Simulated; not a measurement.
# SrZn2Sb2: one candidate structure

Aim: relax SrZn2Sb2 from this start, structure reported for this formula (P-3m1, No. 164), and see where it ends.

Computed with an electronic-structure code (DFT PBE, scalar-relativistic, plane waves, PAW, unless a step's input says otherwise).

## Step 1: The system as given

It takes space group P-3m1 (No. 164, trigonal). Conventional cell: a = 4.500 Å, b = 4.500 Å, c = 7.716 Å, α = 90.00°, β = 90.00°, γ = 120.00°. Sr (site symmetry -3m) has 6 Sb at 3.32 Å in its first shell of neighbours. Zn (site symmetry 3m) has 4 Sb at 2.71 to 2.80 Å in its first shell of neighbours. Sb (site symmetry 3m) has 4 Zn at 2.71 to 2.80 Å and 3 Sr at 3.32 Å in its first shell of neighbours.

As a file:

```xyz
5
Lattice="4.5000 0.0000 0.0000 -2.2500 3.8971 0.0000 0.0000 0.0000 7.7160" Properties=species:S:1:pos:R:3 pbc="T T T"
Sr    0.0000    0.0000    0.0000
Zn    0.0000    2.5981    4.8696
Zn    2.2500    1.2990    2.8464
Sb    0.0000    2.5981    2.0741
Sb    2.2500    1.2990    5.6419
```

## Step 2: Probe: one point at the start

input.yaml

```yaml
crystal:
  lattice:
    - [4.4999981307, 0.0, 0.0]
    - [-2.2499990653, 3.8971126981, 0.0]
    - [0.0, 0.0, 7.716]
  atoms:
    - { symbol: Sr, position: [0.0, 0.0, 0.0] }
    - { symbol: Zn, position: [0.3333333333, 0.6666666667, 0.6311] }
    - { symbol: Zn, position: [0.6666666667, 0.3333333333, 0.3689] }
    - { symbol: Sb, position: [0.3333333333, 0.6666666667, 0.2688] }
    - { symbol: Sb, position: [0.6666666667, 0.3333333333, 0.7312] }
basis:
  ecutwfc: 420
kpoints:
  mp_grid: { grid: [6, 6, 4] }
hamiltonian:
  xc: pbe
scf:
  occupations: { method: gaussian, width: 0.1 }
  lower_state_search: "off"
output:
  forces: true
  stress: true
  eigenvalues: true
```

On the command line:

```sh
$ dft run input.yaml --threads 1 --pin off --max-ram 2560MiB --backend cpu --events-out ev --progress --plain --runs-dir out
```

What it wrote:

```text
[... 37 lines left out ...]
SCF 1 converged in 8 iterations: F = -23153.659813 eV  dr2 = 6.72e-8
SCF converged after 8 iterations
Free energy (F): -23153.659813 eV
Harris-Foulkes:  -23153.659813 eV  (|F-HF|=1.30e-8)
Internal energy: -23153.658102 eV  (E = F + TS)
E sigma→0 (E₀):  -23153.658957 eV
Entropy (-TS):   -0.001711 eV (-0.342 meV/atom)
Fermi energy:    8.659864 eV
--- Per-component energies (eV) ---
  E_band       = -404.993681
  E_kinetic    = 923.277614
  E_local      = -8045.129337  (includes V_loc(G=0)·N_el)
  E_nonlocal   = 2154.183277
  E_hartree    = 3424.384362
  E_xc         = -725.083856
  E_vxc        = -459.275002  (∫ρ·V_xc dr)
  E_paw        = -15502.762059  (= ΣΔE_a)
  E_vpaw       = -1826.835073  (= ΣTr[D̂ρ^β])
  E_aug_tail   = -0.000721  (compensation charges beyond the density's cutoff)
  E_ewald      = -5382.527381
  E_smearing   = -0.001711  (= −TS)
  E_closure    = -0.000000  (closes the sum)
  Σ components = -23153.659813   (vs F -23153.659813, Δ=0.00e0)
--- Forces (eV/Å), atoms counted from 1 ---
  atom   1  Sr     0.00000000     0.00000000     0.00000000
  atom   2  Zn     0.00000000     0.00000000     0.03358670
  atom   3  Zn    -0.00000000    -0.00000000    -0.03358670
  atom   4  Sb     0.00000000     0.00000000     0.02188262
  atom   5  Sb    -0.00000000    -0.00000000    -0.02188262
  max |Σ_I F_I| component: 3.70e-17 eV/Å
--- Stress (GPa, compression-positive) ---
        1.707420      -0.000000      -0.000000
        0.000000       1.707420       0.000000
       -0.000000       0.000000       0.813035
  P = ⅓ Tr σ = 1.4093 GPa (14.093 kbar)
--- Band table (eV; the first three rows and the last of 24) ---
  k-point 0: bands = ["-27.0186", "-19.7418", "-19.7418", "-19.7411", "-19.7411", "-19.7182", "-19.7178", "-19.7150", "-19.7150", "-19.7140", "-19.7140", "-9.1222", "-9.0105", "-9.0105", "-1.9441", "-0.8437", "1.2697", "1.2697", "1.3086", "1.3086", "1.4291", "1.4291", "1.4858", "1.5470", "1.5665", "1.5665", "3.8926", "7.5345", "7.5345", "8.5449", "8.7795", "8.8739", "8.8739", "9.8313", "10.5198", "11.1710", "11.1710", "11.8775"]
  k-point 1: bands = ["-27.0186", "-19.7420", "-19.7420", "-19.7409", "-19.7409", "-19.7181", "-19.7178", "-19.7149", "-19.7149", "-19.7141", "-19.7141", "-9.1227", "-9.0105", "-9.0105", "-1.8453", "-0.9902", "1.2681", "1.2681", "1.3099", "1.3099", "1.4301", "1.4301", "1.4576", "1.4958", "1.5655", "1.5655", "4.3463", "7.5724", "7.6674", "7.6674", "8.5733", "8.5733", "8.5827", "10.3207", "11.2072", "11.2364", "11.2364", "12.0186"]
  k-point 2: bands = ["-27.0186", "-19.7422", "-19.7422", "-19.7408", "-19.7408", "-19.7180", "-19.7179", "-19.7147", "-19.7147", "-19.7143", "-19.7143", "-9.1232", "-9.0105", "-9.0105", "-1.6986", "-1.1839", "1.2666", "1.2666", "1.3111", "1.3111", "1.4004", "1.4312", "1.4312", "1.4910", "1.5645", "1.5645", "4.9968", "6.6020", "7.9782", "7.9782", "8.1267", "8.1267", "8.6182", "10.2543", "11.1630", "11.1630", "12.0758", "12.7476"]
  k-point 23: bands = ["-27.0130", "-19.7411", "-19.7406", "-19.7406", "-19.7389", "-19.7166", "-19.7166", "-19.7153", "-19.7143", "-19.7143", "-19.7135", "-9.0961", "-9.0961", "-9.0780", "-0.6337", "-0.6337", "1.3534", "1.3825", "1.3855", "1.3855", "1.4071", "1.4429", "1.4429", "1.5200", "1.7548", "1.7548", "3.7602", "3.7602", "5.2769", "5.9769", "6.9947", "6.9947", "10.2369", "10.2369", "12.3760", "12.8360", "12.8360", "12.8578"]
```

It took 7.1 s on 1 thread of Arm Neoverse V2, shared host; peak memory 0.43 GiB.

The probe gives pressure 1.4 GPa, largest force 0.03 eV/Å, gap on this mesh none (metal). The gap decides the next run's mesh: 12×12×6 points.

## Step 3: Relaxing cell and atoms

input.yaml, as its differences from that of step 2:

```diff
@@ -14,3 +14,3 @@
 kpoints:
-  mp_grid: { grid: [6, 6, 4] }
+  mp_grid: { grid: [12, 12, 6] }
 hamiltonian:
@@ -19,3 +19,2 @@
   occupations: { method: gaussian, width: 0.1 }
-  lower_state_search: "off"
 output:
@@ -24 +23,6 @@
   eigenvalues: true
+relax:
+  adjacent_minimum: "off"
+  f_tol: 0.01
+  max_steps: 80
+  cell: { stress_tol: 0.05 }
```

On the command line:

```sh
$ dft run input.yaml --threads 1 --pin off --max-ram 2560MiB --backend cpu --events-out ev --progress --plain --runs-dir out
```

What it wrote:

```text
Warning: RAYON_NUM_THREADS=1 ignored (pool sized by the plan → 1); use --threads N
Engine: dft, aarch64-unknown-linux-gnu
Pseudopotentials: kind: paw
Pseudopotential: Sr, paw, valence charge 10, recommended cutoff 420 eV (normal), Sr.paw
Pseudopotential: Zn, paw, valence charge 12, recommended cutoff 420 eV (normal), Zn.paw
Pseudopotential: Sb, paw, valence charge 15, recommended cutoff 420 eV (normal), Sb.paw
Functional definition: PBE
  parameter kappa = 0.804
  parameter beta = 0.06672455060314922
  exchange = pbe_x(kappa = kappa, mu = beta*pi^2/3)
  correlation = pbe_c(beta = beta)
Crystal: 5 atoms, lattice volume = 135.315 Å³
Basis set: ecut = 420 eV, 2635 PW (Γ), exchange–correlation on 64×64×108 points (8 copies of the dense FFT grid, shifted against one another)
Bands: 39, of which v1, the nominal top of the filled ones, is band 32 counted from 1 (31 counted from 0)
Symmetry: 12 space group operations
Space group: P-3m1 (ITA 164), of the structure as read, at distance tolerance 5.1e-5 Å
k-points: 100 of 864
Non-local potential: Sr, projectors of the file, l = 0: 3, l = 1: 2, l = 2: 2
Non-local potential: Zn, projectors of the file, l = 0: 2, l = 1: 2, l = 2: 3, l = 3: 1
Non-local potential: Sb, projectors of the file, l = 0: 2, l = 1: 2, l = 2: 2, l = 3: 2
PAW form: soft (Blöchl's): semilocal exchange-correlation on the pseudo side does not see the compensation charge
PAW one-centre angular grid: Sr, 110 points (default); XC on 64 Gauss nodes
PAW one-centre angular grid: Zn, 590 points (default); XC on 64 Gauss nodes
PAW one-centre angular grid: Sb, 590 points (default); XC on 64 Gauss nodes
Initial density: superposition of atomic densities (neutral atoms: chi_scale 0, normalization atom), corrected by the library's trained network
Initial wavefunctions: pseudopotential atomic-orbital guess
Functional: x = pbe(κ = 0.804, μ = 0.2195149727645171), c = pbe(β = 0.06672455060314922)
SCF iter   1: F=—  HF=-23153.676827 eV  |F-HF|=—  |Δ(HF+E_count)|=         —  Δρ=1.53e-3  dr2=6.56e-3  ethr=1.77e-3  ⟨swp⟩=9.0  Hψ=19824  notcnv=0
preconditioner: auto → Kerker (q_TF=auto, 2.408 Å⁻¹)  [metal: Δε(μ)=0.064 eV  Ē_g=10.626 eV  σ=0.100 eV  W_gap=0.35  n_scr=34 (ndim 8)  ℏωp=20.7 eV  f_vac=0.026  D(μ)=0.19/eV (n_scr^D=0)]
SCF iter   2: F=—  HF=-23153.677715 eV  |F-HF|=—  |Δ(HF+E_count)|=   8.88e-4  Δρ=1.08e-3  dr2=2.78e-3  ethr=1.02e-5  ⟨swp⟩=2.1  Hψ=7791  notcnv=0  defer=1
SCF iter   3: F=—  HF=-23153.677818 eV  |F-HF|=—  |Δ(HF+E_count)|=   1.04e-4  Δρ=6.10e-4  dr2=1.23e-3  ethr=4.34e-6  ⟨swp⟩=1.0  Hψ=3695  notcnv=0  defer=1
SCF iter   4: F=—  HF=-23153.677921 eV  |F-HF|=—  |Δ(HF+E_count)|=   1.02e-4  Δρ=2.39e-4  dr2=1.75e-4  ethr=1.92e-6  ⟨swp⟩=2.0  Hψ=5715  notcnv=0  defer=1
SCF iter   5: F=—  HF=-23153.677963 eV  |F-HF|=—  |Δ(HF+E_count)|=   4.23e-5  Δρ=1.87e-4  dr2=7.40e-5  ethr=2.73e-7  ⟨swp⟩=2.0  Hψ=5268  notcnv=0  defer=1
SCF iter   6: F=—  HF=-23153.677966 eV  |F-HF|=—  |Δ(HF+E_count)|=   3.09e-6  Δρ=1.37e-4  dr2=5.52e-5  ethr=1.16e-7  ⟨swp⟩=2.0  Hψ=4959  notcnv=0  defer=1
SCF iter   7: F=—  HF=-23153.677964 eV  |F-HF|=—  |Δ(HF+E_count)|=   1.74e-6  Δρ=4.08e-5  dr2=1.01e-5  ethr=8.63e-8  ⟨swp⟩=2.0  Hψ=5337  notcnv=0  defer=1
SCF iter   8: F=—  HF=-23153.677964 eV  |F-HF|=—  |Δ(HF+E_count)|=   2.87e-7  Δρ=1.35e-5  dr2=7.65e-7  ethr=1.57e-8  ⟨swp⟩=2.0  Hψ=4524  notcnv=0  defer=1
SCF iter   9: F=-23153.677964 eV  HF=-23153.677964 eV  |F-HF|=1.11e-8  |Δ(HF+E_count)|=   5.54e-8  Δρ=5.22e-6  dr2=5.94e-8  ethr=1.56e-10  ⟨swp⟩=9.3  Hψ=20107  notcnv=0
SCF 1 converged in 9 iterations: F = -23153.677964 eV  dr2 = 5.94e-8
relax step   1: F+E_penalty+E_count = -23153.67796411 eV  Δ(F+E_penalty+E_count) = +0.000e0 eV  max|allowed force component| = 3.996e-2 eV/Å  Δτ_max = 0.0000 Å  P = +1.344 GPa  Ω = 135.315 Å³  (9 SCF iters, dr2 threshold 1.00e-7 eV, accepted)
Crystal: 5 atoms, lattice volume = 140.859 Å³
Basis set: ecut = 420 eV, 2767 PW (Γ), exchange–correlation on 64×64×108 points (8 copies of the dense FFT grid, shifted against one another)
Initial density: handed on by an earlier stage of this run
Initial wavefunctions: those handed on with the density
iter 1 solved again at ethr=4.05e-5 eV; its pass at ethr=3.10e-3 eV (dr2=2.59e-2 eV) is discarded
SCF iter   1: F=—  HF=-23153.696859 eV  |F-HF|=—  |Δ(HF+E_count)|=         —  Δρ=2.32e-3  dr2=2.60e-2  ethr=4.05e-5  ⟨swp⟩=1.1  Hψ=19887  notcnv=0
preconditioner: auto → Resta (q_TF=auto, 2.392 Å⁻¹)  ε∞=4.7  [insulator: Δε(μ)=0.133 eV  Ē_g=10.565 eV  σ=0.100 eV  W_gap=0.65  n_scr=34 (ndim 8)  ℏωp=20.3 eV  f_vac=0.030  D(μ)=0.20/eV (n_scr^D=0)  ε∞_Penn≈4.7]
SCF iter   2: F=—  HF=-23153.692513 eV  |F-HF|=—  |Δ(HF+E_count)|=   4.35e-3  Δρ=1.02e-3  dr2=2.55e-3  ethr=4.05e-5  ⟨swp⟩=2.9  Hψ=5384  notcnv=0
SCF iter   3: F=—  HF=-23153.692146 eV  |F-HF|=—  |Δ(HF+E_count)|=   3.67e-4  Δρ=7.71e-4  dr2=6.74e-4  ethr=3.99e-6  ⟨swp⟩=2.0  Hψ=5510  notcnv=0
SCF iter   4: F=—  HF=-23153.691996 eV  |F-HF|=—  |Δ(HF+E_count)|=   1.51e-4  Δρ=2.68e-4  dr2=1.40e-4  ethr=1.05e-6  ⟨swp⟩=2.0  Hψ=5500  notcnv=0
SCF iter   5: F=—  HF=-23153.692037 eV  |F-HF|=—  |Δ(HF+E_count)|=   4.14e-5  Δρ=7.03e-5  dr2=1.43e-5  ethr=2.18e-7  ⟨swp⟩=2.0  Hψ=5769  notcnv=0
SCF iter   6: F=—  HF=-23153.692048 eV  |F-HF|=—  |Δ(HF+E_count)|=   1.07e-5  Δρ=2.01e-5  dr2=9.79e-7  ethr=2.23e-8  ⟨swp⟩=2.0  Hψ=6002  notcnv=0
SCF iter   7: F=-23153.692049 eV  HF=-23153.692049 eV  |F-HF|=1.62e-7  |Δ(HF+E_count)|=   1.48e-6  Δρ=1.04e-5  dr2=1.39e-7  ethr=7.81e-10  ⟨swp⟩=7.8  Hψ=18929  notcnv=0
SCF 2 converged in 7 iterations: F = -23153.692049 eV  dr2 = 1.39e-7
relax step   2: F+E_penalty+E_count = -23153.69204924 eV  Δ(F+E_penalty+E_count) = -1.409e-2 eV  max|allowed force component| = 3.091e-2 eV/Å  Δτ_max = 0.0386 Å  P = -0.480 GPa  Ω = 140.859 Å³  energy of the carried Pulay correction = -1.392e-3 eV  (7 SCF iters, dr2 threshold 5.00e-7 eV, accepted)
Crystal: 5 atoms, lattice volume = 139.422 Å³
Basis set: ecut = 420 eV, 2707 PW (Γ), exchange–correlation on 64×64×108 points (8 copies of the dense FFT grid, shifted against one another)
iter 1 solved again at ethr=2.47e-6 eV; its pass at ethr=3.10e-3 eV (dr2=1.58e-3 eV) is discarded
SCF iter   1: F=—  HF=-23153.695470 eV  |F-HF|=—  |Δ(HF+E_count)|=         —  Δρ=6.30e-4  dr2=1.53e-3  ethr=2.47e-6  ⟨swp⟩=2.1  Hψ=19325  notcnv=0
preconditioner: auto → Resta (q_TF=auto, 2.396 Å⁻¹)  ε∞=4.7  [insulator: Δε(μ)=0.136 eV  Ē_g=10.533 eV  σ=0.100 eV  W_gap=0.65  n_scr=34 (ndim 8)  ℏωp=20.4 eV  f_vac=0.027  D(μ)=0.19/eV (n_scr^D=0)  ε∞_Penn≈4.7]
SCF iter   2: F=—  HF=-23153.695219 eV  |F-HF|=—  |Δ(HF+E_count)|=   2.51e-4  Δρ=2.81e-4  dr2=1.42e-4  ethr=2.38e-6  ⟨swp⟩=2.9  Hψ=5404  notcnv=0
SCF iter   3: F=—  HF=-23153.695206 eV  |F-HF|=—  |Δ(HF+E_count)|=   1.29e-5  Δρ=1.94e-4  dr2=4.00e-5  ethr=2.23e-7  ⟨swp⟩=2.0  Hψ=5505  notcnv=0
SCF iter   4: F=—  HF=-23153.695199 eV  |F-HF|=—  |Δ(HF+E_count)|=   6.77e-6  Δρ=7.11e-5  dr2=1.00e-5  ethr=6.25e-8  ⟨swp⟩=2.0  Hψ=5475  notcnv=0
SCF iter   5: F=—  HF=-23153.695202 eV  |F-HF|=—  |Δ(HF+E_count)|=   2.65e-6  Δρ=1.83e-5  dr2=1.02e-6  ethr=1.57e-8  ⟨swp⟩=2.3  Hψ=5870  notcnv=0
SCF iter   6: F=-23153.695203 eV  HF=-23153.695203 eV  |F-HF|=9.33e-8  |Δ(HF+E_count)|=   6.67e-7  Δρ=4.91e-6  dr2=5.95e-8  ethr=7.81e-10  ⟨swp⟩=7.2  Hψ=18904  notcnv=0
SCF 3 converged in 6 iterations: F = -23153.695203 eV  dr2 = 5.95e-8
relax step   3: F+E_penalty+E_count = -23153.69520289 eV  Δ(F+E_penalty+E_count) = -3.154e-3 eV  max|allowed force component| = 6.357e-3 eV/Å  Δτ_max = 0.0114 Å  P = -0.017 GPa  Ω = 139.422 Å³  energy of the carried Pulay correction = -1.037e-3 eV  (6 SCF iters, dr2 threshold 5.00e-7 eV, accepted)
Initial wavefunctions: pseudopotential atomic-orbital guess (no wavefunctions were taken with the density)
iter 1 solved again at ethr=2.16e-6 eV; its pass at ethr=3.10e-3 eV (dr2=1.38e-3 eV) is discarded
SCF iter   1: F=—  HF=-23153.694435 eV  |F-HF|=—  |Δ(HF+E_count)|=         —  Δρ=2.55e-4  dr2=2.63e-6  ethr=2.16e-6  ⟨swp⟩=3.2  Hψ=29580  notcnv=0
eigensolver tolerance schedule: the retry pair's looser diagonalisation over-reported the residual by 524.25 of it (diagonalisation noise at 0.58 of the residual, at the tolerance the schedule requests for it); recorded, not acted on — ethr = c·dr2/N_el stays at c = 1.0e-1
preconditioner: auto → Resta (q_TF=auto, 2.396 Å⁻¹)  ε∞=4.7  [insulator: Δε(μ)=0.135 eV  Ē_g=10.545 eV  σ=0.100 eV  W_gap=0.65  n_scr=34 (ndim 8)  ℏωp=20.4 eV  f_vac=0.027  D(μ)=0.19/eV (n_scr^D=0)  ε∞_Penn≈4.7]
SCF iter   2: F=—  HF=-23153.695761 eV  |F-HF|=—  |Δ(HF+E_count)|=   1.33e-3  Δρ=1.35e-4  dr2=1.99e-6  ethr=4.11e-9  ⟨swp⟩=3.1  Hψ=8229  notcnv=0
SCF iter   3: F=—  HF=-23153.696151 eV  |F-HF|=—  |Δ(HF+E_count)|=   3.91e-4  Δρ=4.94e-5  dr2=9.41e-8  ethr=3.10e-9  ⟨swp⟩=2.0  Hψ=5469  notcnv=0
SCF iter   4: F=—  HF=-23153.696218 eV  |F-HF|=—  |Δ(HF+E_count)|=   6.74e-5  Δρ=1.71e-6  dr2=3.09e-9  ethr=1.47e-10  ⟨swp⟩=2.0  Hψ=5702  notcnv=0
SCF iter   5: F=—  HF=-23153.696218 eV  |F-HF|=—  |Δ(HF+E_count)|=   6.26e-9  Δρ=1.35e-6  dr2=1.05e-9  ethr=4.84e-12  ⟨swp⟩=2.0  Hψ=5765  notcnv=0
SCF iter   6: F=—  HF=-23153.696218 eV  |F-HF|=—  |Δ(HF+E_count)|=   2.01e-8  Δρ=4.59e-7  dr2=1.34e-10  ethr=1.63e-12  ⟨swp⟩=2.0  Hψ=5700  notcnv=0
SCF iter   7: F=-23153.696218 eV  HF=-23153.696218 eV  |F-HF|=6.18e-11  |Δ(HF+E_count)|=   4.57e-9  Δρ=1.20e-7  dr2=3.19e-11  ethr=1.00e-12  ⟨swp⟩=5.7  Hψ=16841  notcnv=0
SCF 4 converged in 7 iterations: F = -23153.696218 eV  dr2 = 3.19e-11
relax step   4: F+E_penalty+E_count = -23153.69621850 eV  Δ(F+E_penalty+E_count) = -1.016e-3 eV  max|allowed force component| = 6.224e-3 eV/Å  Δτ_max = 0.0000 Å  P = -0.020 GPa  Ω = 139.422 Å³  stress off target by 3.40e-2 GPa  SCF on the basis re-selected at this cell (its energy is not comparable with the rows above)  (7 SCF iters)
basis re-selected at this cell: Δ(F+E_penalty+E_count) = -1.016e-3 eV, ΔP = -0.002 GPa vs the last step (what re-selecting the basis moved, of the pressure what is left beyond the Pulay correction that the steps carried, after the strain that the cell walked since its last selection, with what the two solves' SCF thresholds leave and, on support functions, any second-order correction that the steps lacked; it is no measure of the basis error at this ecutwfc). This SCF's stress stands 3.40e-2 GPa from its target on what of the cell is left free (relax.cell.stress_tol is 5.00e-2 GPa) and its largest allowed force component is 6.22e-3 eV/Å (relax.f_tol is 1.00e-2 eV/Å): within both
SCF converged after 7 iterations
Free energy (F): -23153.696218 eV
Harris-Foulkes:  -23153.696218 eV  (|F-HF|=6.18e-11)
Internal energy: -23153.695247 eV  (E = F + TS)
E sigma→0 (E₀):  -23153.695733 eV
Entropy (-TS):   -0.000972 eV (-0.194 meV/atom)
Fermi energy:    8.369602 eV
--- Per-component energies (eV) ---
  E_band       = -426.384681
  E_kinetic    = 921.414208
  E_local      = -8127.732349  (includes V_loc(G=0)·N_el)
  E_nonlocal   = 2154.464615
  E_hartree    = 3455.515926
  E_xc         = -724.082832
  E_vxc        = -457.921111  (∫ρ·V_xc dr)
  E_paw        = -15503.203506  (= ΣΔE_a)
  E_vpaw       = -1827.640845  (= ΣTr[D̂ρ^β])
  E_aug_tail   = -0.000706  (compensation charges beyond the density's cutoff)
  E_ewald      = -5330.070604
  E_smearing   = -0.000972  (= −TS)
  E_closure    = 0.000000  (closes the sum)
  Σ components = -23153.696218   (vs F -23153.696218, Δ=0.00e0)
--- Forces (eV/Å), atoms counted from 1 ---
  atom   1  Sr    -0.00000000     0.00000000     0.00000000
  atom   2  Zn     0.00000000    -0.00000000     0.00126167
  atom   3  Zn     0.00000000     0.00000000    -0.00126167
  atom   4  Sb     0.00000000    -0.00000000    -0.00622415
  atom   5  Sb    -0.00000000     0.00000000     0.00622415
  max |Σ_I F_I| component: 1.85e-17 eV/Å
--- Stress (GPa, compression-positive) ---
       -0.033998      -0.000000       0.000000
       -0.000000      -0.033998      -0.000000
        0.000000      -0.000000       0.008936
  P = ⅓ Tr σ = -0.0197 GPa (-0.197 kbar)
--- Band table (eV; the first three rows and the last of 100) ---
  k-point 0: bands = ["-27.4476", "-20.0824", "-20.0824", "-20.0819", "-20.0819", "-20.0532", "-20.0532", "-20.0529", "-20.0525", "-20.0520", "-20.0520", "-9.5295", "-9.4327", "-9.4327", "-2.1553", "-1.1126", "0.9572", "0.9572", "0.9934", "0.9934", "1.1017", "1.1017", "1.1532", "1.2268", "1.2268", "1.2331", "3.6966", "7.1755", "7.1755", "8.0215", "8.4523", "8.4548", "8.4548", "9.3244", "10.1695", "10.7924", "10.7924", "11.5072", "11.5072"]
  k-point 1: bands = ["-27.4476", "-20.0825", "-20.0825", "-20.0818", "-20.0818", "-20.0531", "-20.0531", "-20.0529", "-20.0526", "-20.0521", "-20.0521", "-9.5297", "-9.4327", "-9.4327", "-2.1120", "-1.1772", "0.9565", "0.9565", "0.9940", "0.9940", "1.1021", "1.1021", "1.1509", "1.1970", "1.2263", "1.2263", "3.9019", "7.2329", "7.2329", "7.7453", "8.0408", "8.3169", "8.3169", "9.7366", "10.4433", "10.8445", "10.8445", "11.5031", "11.5031"]
  k-point 2: bands = ["-27.4476", "-20.0826", "-20.0826", "-20.0817", "-20.0817", "-20.0530", "-20.0530", "-20.0528", "-20.0526", "-20.0522", "-20.0522", "-9.5301", "-9.4327", "-9.4327", "-2.0031", "-1.3284", "0.9550", "0.9550", "0.9952", "0.9952", "1.1031", "1.1031", "1.1226", "1.1607", "1.2253", "1.2253", "4.3970", "6.8230", "7.3980", "7.3980", "8.0144", "8.0144", "8.0772", "9.7636", "10.8067", "10.8067", "11.2817", "11.8563", "11.8563"]
  k-point 99: bands = ["-27.4430", "-20.0816", "-20.0813", "-20.0813", "-20.0800", "-20.0536", "-20.0534", "-20.0534", "-20.0517", "-20.0507", "-20.0507", "-9.5060", "-9.5060", "-9.4928", "-0.9103", "-0.9103", "1.0388", "1.0616", "1.0667", "1.0667", "1.0852", "1.1138", "1.1138", "1.1851", "1.4144", "1.4144", "3.4603", "3.4603", "5.0050", "5.6617", "6.7322", "6.7322", "9.8881", "9.8881", "11.9774", "12.3369", "12.3369", "12.5467", "13.3759"]
--- Relaxed structure (3 steps of the walk, 3 accepted, 1 SCFs on fresh bases) ---
  F+E_penalty+E_count = -23153.69621850 eV   max|allowed force component| = 6.224e-3 eV/Å   (the final SCF, on the basis selected at the relaxed cell)
  cell:  # Å, volume = 139.4220 Å³
    - [4.555520322453573, -2.9223758603951877e-11, -1.4757472806699125e-18]
    - [-2.2777601612014777, 3.945196326715683, 2.9514945613398176e-18]
    - [-2.5304157217175436e-18, 4.382808594350794e-18, 7.757549660541126]
  atoms:
    - { symbol: Sr, position: [-2.52216301792952e-34, 1.7708620461342492e-35, -5.0584860302589637e-20] }
    - { symbol: Zn, position: [0.3333333333333333, 0.6666666666666667, 0.6346154984594903] }
    - { symbol: Zn, position: [0.6666666666666665, 0.33333333333333337, 0.3653845015405098] }
    - { symbol: Sb, position: [0.3333333333333333, 0.6666666666666667, 0.27049827948193617] }
    - { symbol: Sb, position: [0.6666666666666665, 0.33333333333333337, 0.7295017205180638] }
```

Wall time 2.1 min (1 thread of Arm Neoverse V2, shared host); peak memory 0.67 GiB.

Step by step:

| step | E - E(step 1) (eV/cell) | largest force component (eV/Å) | pressure (GPa) | volume (Å³) |
| --- | --- | --- | --- | --- |
| 1 | 0.0000 | 0.0400 | 1.34 | 135.32 |
| 2 | -0.0141 | 0.0309 | -0.48 | 140.86 |
| 3 | -0.0172 | 0.0064 | -0.02 | 139.42 |
| 4 | -0.0183 | 0.0062 | -0.02 | 139.42 |

Step 1 is the start. Step 4 repeats the geometry before it on a plane-wave basis chosen anew for that cell, so its energy need not be comparable with the rows above.

|  | before | after | change |
| --- | --- | --- | --- |
| a (Å) | 4.500 | 4.556 | +1.2 % |
| b (Å) | 4.500 | 4.556 | +1.2 % |
| c (Å) | 7.716 | 7.758 | +0.5 % |
| volume (Å³/atom) | 27.06 | 27.88 | +3.0 % |
| shortest distance (Å) | 2.710 | 2.731 | +0.8 % |
| space group (0.01 Å) | P-3m1 | P-3m1 | same |

Forces and stress were held to the start's 12 operations: a distortion of lower symmetry was not tested.

[end of part 1 of 2]
